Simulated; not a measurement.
# As in [Ar] 3d10 4s2 4p3: an all-electron calculation

Wanted: eigenvalues, radial structure and energy terms of neutral arsenic.

Method: Dirac Kohn-Sham, OLYP, spin-unpolarised, spherical densities, finite nucleus; open shells fill j = l - 1/2 first. Code: a radial shooting solver on a logarithmic mesh, Libxc functionals.

## Step 1: Starting point

```
element            : arsenic (Z = 33)
charge             : 0
electrons          : 33
configuration      : [Ar] 3d10 4s2 4p3
nuclear rms radius : 4.0968 fm
```

## Step 2: Self-consistent calculation

Settings of this run:

```text
Z 33
configuration [Ar] 3d10 4s2 4p3 5s0 4d0 5p0 4f0
relativity Dirac
functional optx,lyp
spin unpolarised
j_filling energy
nucleus finite rms 4.0968 fm
c 137.035999084
```

**Question.** What will this run give?

The runs gave:

```
                        quantity                   value
                    total energy     -2261.88212 hartree
exchange-correlation share of it                  3.75 %
                            −T/E                  1.0226
          highest occupied level        4p3/2, -4.880 eV
    most extended occupied level  4p3/2, <r> = 2.59 bohr
 radius at density 0.001 e/bohr³               4.37 bohr
    maxima of the radial density                       3
         ionisation energy, NIST         9.789 (exp.) eV
```

The radial density shows 3 maxima for 4 occupied principal shells; where shells overlap, one shows as a shoulder or not at all. Relativity lifts −T/E to 1.023. Minus the highest eigenvalue, 4.880 eV, is 50 % of the tabulated ionisation energy (9.789 eV); the potential of a semilocal functional falls off too fast, so its top eigenvalue is too shallow. Spin polarisation and multiplet splitting are left out.

**Sources of the measured values.**

NIST reports: ionisation energy of As 9.78855 eV.

Cost: the run behind this took 0.13 s on one thread (processor not recorded).
